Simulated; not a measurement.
**BiPt: stress in a strained cell**

Aim: deform BiPt (zz strain of -1 %) and compute stress, forces and field gradients with LAPW, PAW and all-electron datasets made for the crystal.

Method: DFT LDA, scalar-relativistic.

### 1 The structure to begin with

The structure is hexagonal, space group P6_3/mmc (No. 194). The conventional cell has a = 4.315 Å, b = 4.315 Å, c = 5.490 Å, α = 90.00°, β = 90.00°, γ = 120.00°. Around Bi (site symmetry -6m2) lie 6 Pt at 2.84 Å. Around Pt (site symmetry -3m) lie 2 Pt at 2.75 Å and 6 Bi at 2.84 Å.

Structure file:

```cif
data_structure
_symmetry_space_group_name_H-M 'P6_3/mmc'
_symmetry_Int_Tables_number 194
_cell_length_a 4.3150
_cell_length_b 4.3150
_cell_length_c 5.4900
_cell_angle_alpha 90.000
_cell_angle_beta 90.000
_cell_angle_gamma 120.000
_cell_volume 88.52
loop_
_atom_site_label
_atom_site_type_symbol
_atom_site_symmetry_multiplicity
_atom_site_Wyckoff_symbol
_atom_site_fract_x
_atom_site_fract_y
_atom_site_fract_z
_atom_site_occupancy
Bi1 Bi 2 c 0.33333 0.66667 0.25000 1
Pt1 Pt 2 a 0.00000 0.00000 0.00000 1
```

The file gives the conventional cell by its symmetry; the runs use the cell typed in the input.

Atoms are numbered in the order of the input: Bi1, Bi2, Pt3, Pt4.

### 2 After the deformation

Space group P6_3/mmc before, P6_3/mmc after.

### 3 LAPW, all electrons

input.yaml reads:

```yaml
crystal:
  lattice:
    - [4.3150001657, 0.0, 0.0]
    - [-2.1575000829, 3.7368997608, 0.0]
    - [0.0, 0.0, 5.4351]
  atoms:
    - { symbol: Bi, position: [0.3333333333, 0.6666666667, 0.25] }
    - { symbol: Bi, position: [0.6666666667, 0.3333333333, 0.75] }
    - { symbol: Pt, position: [0.0, 0.0, 0.0] }
    - { symbol: Pt, position: [0.0, 0.0, 0.5] }
kpoints:
  mp_grid: { grid: [9, 9, 6] }
  band_path:
    path:
      - [0.0, 0.0, 0.0]
      - [0.5, 0.0, 0.0]
      - [0.3333333333, 0.3333333333, 0.0]
      - [0.0, 0.0, 0.0]
      - [0.0, 0.0, 0.5]
      - [0.5, 0.0, 0.5]
      - [0.3333333333, 0.3333333333, 0.5]
      - [0.0, 0.0, 0.5]
      - [0.5, 0.0, 0.5]
    npoints: 5
scf:
  occupations: { method: fermi_dirac, width: 0.05 }
hamiltonian:
  xc: lda
  pseudopotentials: { kind: all_electron, lapw: { basis_error: 0.0005 } }
output:
  forces: true
  stress: true
  eigenvalues: true
```

Launch:

```sh
$ dft run input.yaml --threads 1 --pin off --max-ram 4096MiB --backend cpu --events-out ev --progress --plain --runs-dir out
```

What it wrote:

```text
LAPW: plane waves up to 8.938 Å⁻¹, error target 5.0e-4 eV per atom; small_component_spin mean_spin; Pt in spheres of 1.359 Å, 42 of its electrons in bands, Dirac shells []; Bi in spheres of 1.367 Å, 47 of its electrons in bands, Dirac shells []
Engine: dft
Pseudopotentials: kind: all_electron
Pseudopotential: Bi, LAPW, valence charge 47, Koelling and Harmon's equation, gaussian nucleus
Pseudopotential: Pt, LAPW, valence charge 42, Koelling and Harmon's equation, gaussian nucleus
Functional definition: SPW92
  exchange = slater_x
  correlation = pw_c
Crystal: 4 atoms, lattice volume = 87.639 Å³
Basis set: ecut = 304.3952685993988 eV, 1035 PW (Γ), exchange–correlation at level 2
Bands: 107, of which v1, the nominal top of the filled ones, is band 89 counted from 1 (88 counted from 0)
Symmetry: 24 space group operations
Space group: P63/mmc (ITA 194), of the structure as read, at distance tolerance 4.4e-5 Å
k-points: 48 of 486
Non-local potential: Bi, projectors of the file, none
Non-local potential: Pt, projectors of the file, none
Initial density: superposition of atomic densities (chi_scale 0.1, normalization cell, long waves kept (reshape's long-wave potential 0.00 eV rms))
Initial wavefunctions: plane waves of lowest kinetic energy (no species holds an atomic orbital)
Functional: x = slater, c = lda
iter 1 solved again at ethr=1.25e-4 eV; its pass at ethr=1.00e-1 eV (dr2=2.23e-1 eV) is discarded
SCF iter   1: F=—  HF=-2172151.496850 eV  |F-HF|=—  |Δ(HF+E_count)|=         —  Δρ=1.96e-2  dr2=2.23e-1  ethr=1.25e-4  ⟨swp⟩=3.0  Hψ=31032  notcnv=0
preconditioner: auto → LDOS  [metal: Δε(μ)=0.009 eV  Ē_g=20.490 eV  σ=0.050 eV  W_gap=0.04  n_scr=40 (ndim 8)  ℏωp=28.0 eV  f_vac=0.147  D(μ)=2.05/eV (n_scr^D=20)  β→1.0]
SCF iter   2: F=—  HF=-2172151.285745 eV  |F-HF|=—  |Δ(HF+E_count)|=   2.11e-1  Δρ=5.75e-3  dr2=4.15e-2  ethr=1.25e-4  ⟨swp⟩=3.0  Hψ=15955  notcnv=0
iter 3 solved again at ethr=1.91e-6 eV; its pass at ethr=2.33e-5 eV (dr2=3.41e-3 eV) is discarded
SCF iter   3: F=—  HF=-2172151.059711 eV  |F-HF|=—  |Δ(HF+E_count)|=   2.26e-1  Δρ=2.49e-3  dr2=3.41e-3  ethr=1.91e-6  ⟨swp⟩=2.0  Hψ=26536  notcnv=0
SCF iter   4: F=—  HF=-2172151.044790 eV  |F-HF|=—  |Δ(HF+E_count)|=         —  Δρ=8.84e-4  dr2=4.72e-4  ethr=1.91e-6  ⟨swp⟩=2.0  Hψ=14742  notcnv=0
the basis was enlarged: its passes take 744.7 KiB over the memory plan, 1 of 1 planned eigensolver slots
SCF iter   5: F=—  HF=-2172151.044359 eV  |F-HF|=—  |Δ(HF+E_count)|=   4.31e-4  Δρ=2.32e-4  dr2=3.27e-5  ethr=2.65e-7  ⟨swp⟩=2.0  Hψ=14742  notcnv=0
SCF iter   6: F=—  HF=-2172151.044369 eV  |F-HF|=—  |Δ(HF+E_count)|=   1.05e-5  Δρ=3.81e-5  dr2=7.55e-7  ethr=1.84e-8  ⟨swp⟩=2.0  Hψ=14742  notcnv=0
SCF iter   7: F=-2172151.044367 eV  HF=-2172151.044367 eV  |F-HF|=3.03e-8  |Δ(HF+E_count)|=   2.53e-6  Δρ=1.42e-5  dr2=9.72e-8  ethr=4.24e-10  ⟨swp⟩=2.0  Hψ=14742  notcnv=0
SCF 1 converged in 7 iterations: F = -2172151.044367 eV  dr2 = 9.72e-8
NSCF: frozen V_eff on 41 k-points
SCF converged after 7 iterations
Free energy (F): -2172151.044367 eV
Harris-Foulkes:  -2172151.044367 eV  (|F-HF|=3.03e-8)
Internal energy: -2172151.025738 eV  (E = F + TS)
E sigma→0 (E₀):  -2172151.035052 eV
Entropy (-TS):   -0.018629 eV (-4.657 meV/atom)
Fermi energy:    21.003342 eV
--- Per-component energies (eV) ---
  E_band       = -20179.838927
  E_kinetic    = 2491792.896776
  E_xc         = -39817.022389
  E_electrostatic = -4624126.900125  (all electrons and nuclei)
  E_smearing   = -0.018629  (= −TS)
  E_closure    = 0.000000  (closes the sum)
  E_atoms      = -2172125.781640  (free atoms, spherical and without spin; not in F)
  Σ components = -2172151.044367   (vs F -2172151.044367, Δ=0.00e0)
  Basis errors (estimates in eV, not in F): energy 1.7e-4 per atom: plane waves 1.5e-4 (8.4e-5 summed), levels above the bands 1.9e-125, relativity 1.0e-8, radial functions 2.0e-5, core shells 2.0e-7; eigenvalues (radial functions only) 2.2e-6; not estimated: angular momenta, meshes, grids; target (lapw.basis_error) 5.0e-4; muffin-tin radii Pt 1.359 Å, Bi 1.367 Å
--- Forces (eV/Å), atoms counted from 1 ---
  atom   1  Bi     0.00000000     0.00000000    -0.00000000
  atom   2  Bi     0.00000000    -0.00000000     0.00000000
  atom   3  Pt     0.00000000     0.00000000     0.00000000
  atom   4  Pt     0.00000000     0.00000000     0.00000000
  max |Σ_I F_I| component: 2.89e-19 eV/Å
--- Stress (GPa, compression-positive) ---
        1.248478      -0.000000       0.000000
        0.000000       1.248478      -0.000000
        0.000000      -0.000000       1.307240
  P = ⅓ Tr σ = 1.2681 GPa (12.681 kbar)
--- Band table (eV; the first three rows and the last of 48) ---
  k-point 0: bands = ["-403.8441", "-403.8441", "-403.8436", "-403.8436", "-403.8436", "-403.8436", "-403.8435", "-403.8435", "-403.8435", "-403.8435", "-281.8107", "-281.8107", "-281.8051", "-281.8051", "-281.8051", "-281.8051", "-281.7679", "-281.7679", "-281.7679", "-281.7679", "-132.3174", "-132.3174", "-127.5497", "-127.5497", "-127.5494", "-127.5494", "-127.5494", "-127.5494", "-127.5489", "-127.5489", "-127.5489", "-127.5489", "-127.5488", "-127.5488", "-127.5488", "-127.5488", "-77.4683", "-77.4532", "-70.4442", "-70.4437", "-70.4371", "-70.4371", "-70.4369", "-70.4369", "-46.0426", "-46.0404", "-46.0149", "-46.0149", "-46.0135", "-46.0135", "-46.0098", "-46.0098", "-45.9933", "-45.9920", "-45.9884", "-45.9884", "-45.9881", "-45.9881", "-31.8497", "-31.6077", "-31.6077", "-31.5770", "-31.5770", "-31.5328", "-1.9179", "-1.9179", "-1.8750", "-1.8750", "-1.8646", "-1.8623", "-1.8623", "-1.8363", "-1.8160", "-1.8160", "7.4801", "10.7154", "14.6982", "15.3681", "15.5186", "15.5186", "16.9671", "16.9671", "18.0182", "18.0182", "19.3393", "19.3393", "21.2466", "21.2466", "22.1882", "22.9301", "23.2666", "23.9154", "24.5431", "24.5431", "26.7525", "26.7525", "28.6838", "28.7749", "28.7749", "29.3192", "30.4891", "31.9629", "32.0030", "32.0030", "33.7189", "33.7189", "36.2488"]
  k-point 1: bands = ["-403.8441", "-403.8441", "-403.8436", "-403.8436", "-403.8436", "-403.8436", "-403.8435", "-403.8435", "-403.8435", "-403.8435", "-281.8107", "-281.8107", "-281.8051", "-281.8051", "-281.8051", "-281.8051", "-281.7679", "-281.7679", "-281.7679", "-281.7679", "-132.3174", "-132.3174", "-127.5497", "-127.5497", "-127.5494", "-127.5494", "-127.5494", "-127.5494", "-127.5489", "-127.5489", "-127.5489", "-127.5489", "-127.5488", "-127.5488", "-127.5488", "-127.5488", "-77.4673", "-77.4542", "-70.4442", "-70.4437", "-70.4371", "-70.4371", "-70.4369", "-70.4369", "-46.0424", "-46.0406", "-46.0148", "-46.0148", "-46.0136", "-46.0136", "-46.0098", "-46.0098", "-45.9932", "-45.9921", "-45.9884", "-45.9884", "-45.9881", "-45.9881", "-31.8288", "-31.6057", "-31.6057", "-31.5790", "-31.5790", "-31.5544", "-1.9148", "-1.9148", "-1.8776", "-1.8776", "-1.8624", "-1.8596", "-1.8596", "-1.8379", "-1.8195", "-1.8195", "7.6177", "10.3006", "15.2364", "15.6062", "15.6425", "15.6425", "17.0696", "17.0696", "17.7911", "17.7911", "18.9693", "18.9693", "21.2153", "21.7397", "21.7397", "21.8872", "24.0630", "24.4429", "24.4429", "24.6248", "26.8186", "26.8186", "27.6745", "28.4790", "28.4790", "29.5841", "31.1162", "32.1684", "32.2731", "32.2731", "34.1234", "34.1234", "37.6404"]
  k-point 2: bands = ["-403.8441", "-403.8441", "-403.8436", "-403.8436", "-403.8436", "-403.8436", "-403.8435", "-403.8435", "-403.8435", "-403.8435", "-281.8107", "-281.8107", "-281.8051", "-281.8051", "-281.8051", "-281.8051", "-281.7679", "-281.7679", "-281.7679", "-281.7679", "-132.3174", "-132.3174", "-127.5497", "-127.5497", "-127.5494", "-127.5494", "-127.5494", "-127.5494", "-127.5489", "-127.5489", "-127.5489", "-127.5489", "-127.5488", "-127.5488", "-127.5488", "-127.5488", "-77.4645", "-77.4570", "-70.4441", "-70.4438", "-70.4371", "-70.4371", "-70.4370", "-70.4370", "-46.0420", "-46.0409", "-46.0145", "-46.0145", "-46.0139", "-46.0139", "-46.0098", "-46.0098", "-45.9930", "-45.9924", "-45.9883", "-45.9883", "-45.9882", "-45.9882", "-31.7715", "-31.6131", "-31.6000", "-31.6000", "-31.5847", "-31.5847", "-1.9064", "-1.9064", "-1.8849", "-1.8849", "-1.8566", "-1.8518", "-1.8518", "-1.8425", "-1.8288", "-1.8288", "8.0210", "9.4735", "16.0027", "16.0027", "16.2593", "16.3415", "17.2190", "17.2190", "17.3644", "17.3644", "18.3681", "18.3681", "19.8403", "20.4086", "22.6420", "22.6420", "24.1094", "24.1094", "25.2215", "25.3191", "26.6949", "27.0127", "27.0127", "27.8822", "27.8822", "28.4224", "31.9846", "33.0473", "33.0473", "34.6662", "34.7595", "34.7595", "37.2627"]
  k-point 47: bands = ["-403.8441", "-403.8441", "-403.8436", "-403.8436", "-403.8436", "-403.8436", "-403.8435", "-403.8435", "-403.8435", "-403.8435", "-281.8107", "-281.8107", "-281.8051", "-281.8051", "-281.8051", "-281.8051", "-281.7679", "-281.7679", "-281.7679", "-281.7679", "-132.3174", "-132.3174", "-127.5497", "-127.5497", "-127.5494", "-127.5494", "-127.5494", "-127.5494", "-127.5489", "-127.5489", "-127.5489", "-127.5489", "-127.5488", "-127.5488", "-127.5488", "-127.5488", "-77.4608", "-77.4608", "-70.4439", "-70.4439", "-70.4370", "-70.4370", "-70.4370", "-70.4370", "-46.0415", "-46.0415", "-46.0142", "-46.0142", "-46.0142", "-46.0142", "-46.0098", "-46.0098", "-45.9927", "-45.9927", "-45.9883", "-45.9883", "-45.9883", "-45.9883", "-31.6925", "-31.6925", "-31.5934", "-31.5934", "-31.5929", "-31.5929", "-1.8873", "-1.8873", "-1.8738", "-1.8738", "-1.8597", "-1.8597", "-1.8569", "-1.8569", "-1.8196", "-1.8196", "9.6370", "9.6370", "15.5572", "15.5572", "15.6502", "15.6502", "16.9992", "16.9992", "17.6518", "17.6518", "17.9210", "17.9210", "18.8877", "18.8877", "19.4651", "19.4651", "25.7080", "25.7080", "26.7659", "26.7659", "27.2664", "27.2664", "29.7874", "29.7874", "30.5826", "30.5826", "31.8170", "31.8170", "36.6943", "36.6943", "36.7048", "36.7048", "37.3818"]
```

It took 2.8 min on 1 thread of Arm Neoverse V2, shared host; peak memory 1 GiB.

This run gives: pressure 1.27 GPa; no gap.

### 4 Frozen-core PAW

input.yaml reads:

```yaml
crystal:
  lattice:
    - [4.3150001657, 0.0, 0.0]
    - [-2.1575000829, 3.7368997608, 0.0]
    - [0.0, 0.0, 5.4351]
  atoms:
    - { symbol: Bi, position: [0.3333333333, 0.6666666667, 0.25] }
    - { symbol: Bi, position: [0.6666666667, 0.3333333333, 0.75] }
    - { symbol: Pt, position: [0.0, 0.0, 0.0] }
    - { symbol: Pt, position: [0.0, 0.0, 0.5] }
kpoints:
  mp_grid: { grid: [9, 9, 6] }
scf:
  occupations: { method: fermi_dirac, width: 0.05 }
hamiltonian:
  xc: lda
  pseudopotentials: { kind: paw }
output:
  forces: true
  stress: true
  eigenvalues: true
  efg: { contact_densities: true }
```

Launch:

```sh
$ dft run input.yaml --threads 1 --pin off --max-ram 4096MiB --backend cpu --events-out ev --progress --plain --runs-dir out
```

What it wrote:

```text
Pt, Bi: output.efg is read without spin–orbit coupling, which moves field gradients at and beside such atoms by some per cent and up to a factor of two; PAW files take it under magnetization.noncollinear and magnetization.spin_orbit
Engine: dft
Pseudopotentials: kind: paw
Pseudopotential: Bi, paw, valence charge 15, recommended cutoff 420 eV (normal)
Pseudopotential: Pt, paw, valence charge 18, recommended cutoff 420 eV (normal)
Functional definition: SPW92
  exchange = slater_x
  correlation = pw_c
Crystal: 4 atoms, lattice volume = 87.639 Å³
Basis set: ecut = 420 eV, 1717 PW (Γ)
Bands: 40, of which v1, the nominal top of the filled ones, is band 33 counted from 1 (32 counted from 0)
Symmetry: 24 space group operations
Space group: P63/mmc (ITA 194), of the structure as read, at distance tolerance 4.4e-5 Å
k-points: 48 of 486
Non-local potential: Bi, projectors of the file, l = 0: 2, l = 1: 2, l = 2: 2, l = 3: 2
Non-local potential: Pt, projectors of the file, l = 0: 3, l = 1: 2, l = 2: 2, l = 3: 1
PAW form: soft (Blöchl's): semilocal exchange-correlation on the pseudo side does not see the compensation charge
PAW frozen core: Bi, regenerated for the run's functional, and the local potential with it (the file was generated under x = pbe(κ = 0.804, μ = 0.2195149727645171), c = pbe(β = 0.06672455060314922))
PAW frozen core: Pt, regenerated for the run's functional, and the local potential with it (the file was generated under x = pbe(κ = 0.804, μ = 0.2195149727645171), c = pbe(β = 0.06672455060314922))
PAW one-centre angular grid: Bi, 590 points (default); XC on 64 Gauss nodes
PAW one-centre angular grid: Pt, 590 points (default); XC on 64 Gauss nodes
Initial density: superposition of atomic densities (neutral atoms: chi_scale 0, normalization atom), corrected by the library's trained network
Initial wavefunctions: pseudopotential atomic-orbital guess
Functional: x = slater, c = lda
SCF iter   1: F=—  HF=-48662.763179 eV  |F-HF|=—  |Δ(HF+E_count)|=         —  Δρ=6.59e-3  dr2=3.25e-2  ethr=1.77e-3  ⟨swp⟩=6.4  Hψ=7587  notcnv=0  defer=7
preconditioner: auto → LDOS  [metal: Δε(μ)=0.029 eV  Ē_g=15.934 eV  σ=0.050 eV  W_gap=0.14  n_scr=22 (ndim 8)  ℏωp=28.0 eV  f_vac=0.017  D(μ)=2.18/eV (n_scr^D=20)  β→1.0]
SCF iter   2: F=—  HF=-48662.759004 eV  |F-HF|=—  |Δ(HF+E_count)|=   4.18e-3  Δρ=2.45e-3  dr2=5.01e-3  ethr=4.93e-5  ⟨swp⟩=3.0  Hψ=4052  notcnv=0  defer=70
SCF iter   3: F=—  HF=-48662.757341 eV  |F-HF|=—  |Δ(HF+E_count)|=   1.66e-3  Δρ=7.38e-4  dr2=3.77e-4  ethr=7.58e-6  ⟨swp⟩=2.0  Hψ=3331  notcnv=0  defer=70
SCF iter   4: F=—  HF=-48662.757228 eV  |F-HF|=—  |Δ(HF+E_count)|=   1.13e-4  Δρ=1.17e-4  dr2=8.78e-6  ethr=5.71e-7  ⟨swp⟩=3.0  Hψ=3539  notcnv=0  defer=70
SCF iter   5: F=—  HF=-48662.757213 eV  |F-HF|=—  |Δ(HF+E_count)|=   1.50e-5  Δρ=1.92e-5  dr2=2.80e-7  ethr=1.33e-8  ⟨swp⟩=3.0  Hψ=3605  notcnv=0  defer=70
SCF iter   6: F=-48662.757213 eV  HF=-48662.757213 eV  |F-HF|=5.09e-10  |Δ(HF+E_count)|=   6.04e-8  Δρ=2.96e-6  dr2=4.63e-9  ethr=1.52e-10  ⟨swp⟩=9.5  Hψ=8599  notcnv=0
SCF 1 converged in 6 iterations: F = -48662.757213 eV  dr2 = 4.63e-9
SCF converged after 6 iterations
Free energy (F): -48662.757213 eV
Harris-Foulkes:  -48662.757213 eV  (|F-HF|=5.09e-10)
Internal energy: -48662.738537 eV  (E = F + TS)
E sigma→0 (E₀):  -48662.747875 eV
Entropy (-TS):   -0.018676 eV (-4.669 meV/atom)
Fermi energy:    16.185113 eV
--- Per-component energies (eV) ---
  E_band       = -551.005555
  E_kinetic    = 1892.684427
  E_local      = -6795.906848  (includes V_loc(G=0)·N_el)
  E_nonlocal   = 1545.321195
  E_hartree    = 2439.826738
  E_xc         = -824.432503
  E_vxc        = -898.407524  (∫ρ·V_xc dr)
  E_paw        = -39065.222392  (= ΣΔE_a)
  E_vpaw       = -1174.348032  (= ΣTr[D̂ρ^β])
  E_aug_tail   = -0.000722  (compensation charges beyond the density's cutoff)
  E_ewald      = -7855.926401
  E_core_change = 0.917969  (= ΣΔE_core)
  E_smearing   = -0.018676  (= −TS)
  E_closure    = -0.000000  (closes the sum)
  Σ components = -48662.757213   (vs F -48662.757213, Δ=0.00e0)
--- Forces (eV/Å), atoms counted from 1 ---
  atom   1  Bi    -0.00000000     0.00000000    -0.00000000
  atom   2  Bi     0.00000000    -0.00000000     0.00000000
  atom   3  Pt     0.00000000     0.00000000     0.00000000
  atom   4  Pt    -0.00000000     0.00000000     0.00000000
  max |Σ_I F_I| component: 2.31e-18 eV/Å
--- Stress (GPa, compression-positive) ---
        1.225363      -0.000000       0.000000
       -0.000000       1.225363      -0.000000
        0.000000      -0.000000       1.293426
  P = ⅓ Tr σ = 1.2481 GPa (12.481 kbar)
--- PAW observables at the nuclei: V_zz in 10²¹ V/m², potentials from the cell's mean, atoms counted from 1 ---
  atom   1  Bi V_zz =    +2.723586   η = 0.0000   by run symmetry: allowed
            electrostatic potential = -17838.484626 V   contact ρ = 17837420.974293 e/Å³
  atom   2  Bi V_zz =    +2.723586   η = 0.0000   by run symmetry: allowed
            electrostatic potential = -17838.484626 V   contact ρ = 17837420.974293 e/Å³
  atom   3  Pt V_zz =   -12.353922   η = 0.0000   by run symmetry: allowed
            electrostatic potential = -16121.924898 V   contact ρ = 12038624.224471 e/Å³
  atom   4  Pt V_zz =   -12.353922   η = 0.0000   by run symmetry: allowed
            electrostatic potential = -16121.924898 V   contact ρ = 12038624.224471 e/Å³
--- Band table (eV; the first three rows and the last of 48) ---
  k-point 0: bands = ["-82.3042", "-82.2891", "-36.6832", "-36.4377", "-36.4377", "-36.4070", "-36.4070", "-36.3667", "-6.7245", "-6.7245", "-6.6808", "-6.6808", "-6.6719", "-6.6682", "-6.6682", "-6.6436", "-6.6225", "-6.6225", "2.6615", "5.8963", "9.8807", "10.5501", "10.7011", "10.7011", "12.1500", "12.1500", "13.2005", "13.2005", "14.5208", "14.5208", "16.4306", "16.4306", "17.3676", "18.1125", "18.4493", "19.0994", "19.7247", "19.7247", "21.9373", "21.9373"]
  k-point 1: bands = ["-82.3032", "-82.2901", "-36.6624", "-36.4357", "-36.4357", "-36.4090", "-36.4090", "-36.3883", "-6.7213", "-6.7213", "-6.6834", "-6.6834", "-6.6697", "-6.6654", "-6.6654", "-6.6452", "-6.6260", "-6.6260", "2.7990", "5.4817", "10.4187", "10.7882", "10.8250", "10.8250", "12.2525", "12.2525", "12.9734", "12.9734", "14.1513", "14.1513", "16.3963", "16.9232", "16.9232", "17.0701", "19.2448", "19.6247", "19.6247", "19.8084", "22.0029", "22.0029"]
  k-point 2: bands = ["-82.3004", "-82.2929", "-36.6052", "-36.4469", "-36.4300", "-36.4300", "-36.4147", "-36.4147", "-6.7128", "-6.7128", "-6.6908", "-6.6908", "-6.6640", "-6.6578", "-6.6578", "-6.6498", "-6.6351", "-6.6351", "3.2024", "4.6547", "11.1851", "11.1851", "11.4412", "11.5235", "12.4014", "12.4014", "12.5473", "12.5473", "13.5507", "13.5507", "15.0226", "15.5917", "17.8251", "17.8251", "19.2916", "19.2916", "20.4034", "20.5025", "21.8800", "22.1962"]
  k-point 47: bands = ["-82.2966", "-82.2966", "-36.5263", "-36.5263", "-36.4234", "-36.4234", "-36.4230", "-36.4230", "-6.6941", "-6.6941", "-6.6804", "-6.6804", "-6.6654", "-6.6654", "-6.6628", "-6.6628", "-6.6266", "-6.6266", "4.8182", "4.8182", "10.7399", "10.7399", "10.8334", "10.8334", "12.1815", "12.1815", "12.8331", "12.8331", "13.1043", "13.1043", "14.0690", "14.0690", "14.6481", "14.6481", "20.8897", "20.8897", "21.9512", "21.9512", "22.4493", "22.4493"]
```

It took 9.9 s on 1 thread of Arm Neoverse V2, shared host; peak memory 0.48 GiB.

This run gives: pressure 1.25 GPa; no gap; Vzz Bi1 2.72 (η = 0.00), Pt3 -12.35 (η = 0.00) (10²¹ V/m²).

(Continued in part 2 of 2.)
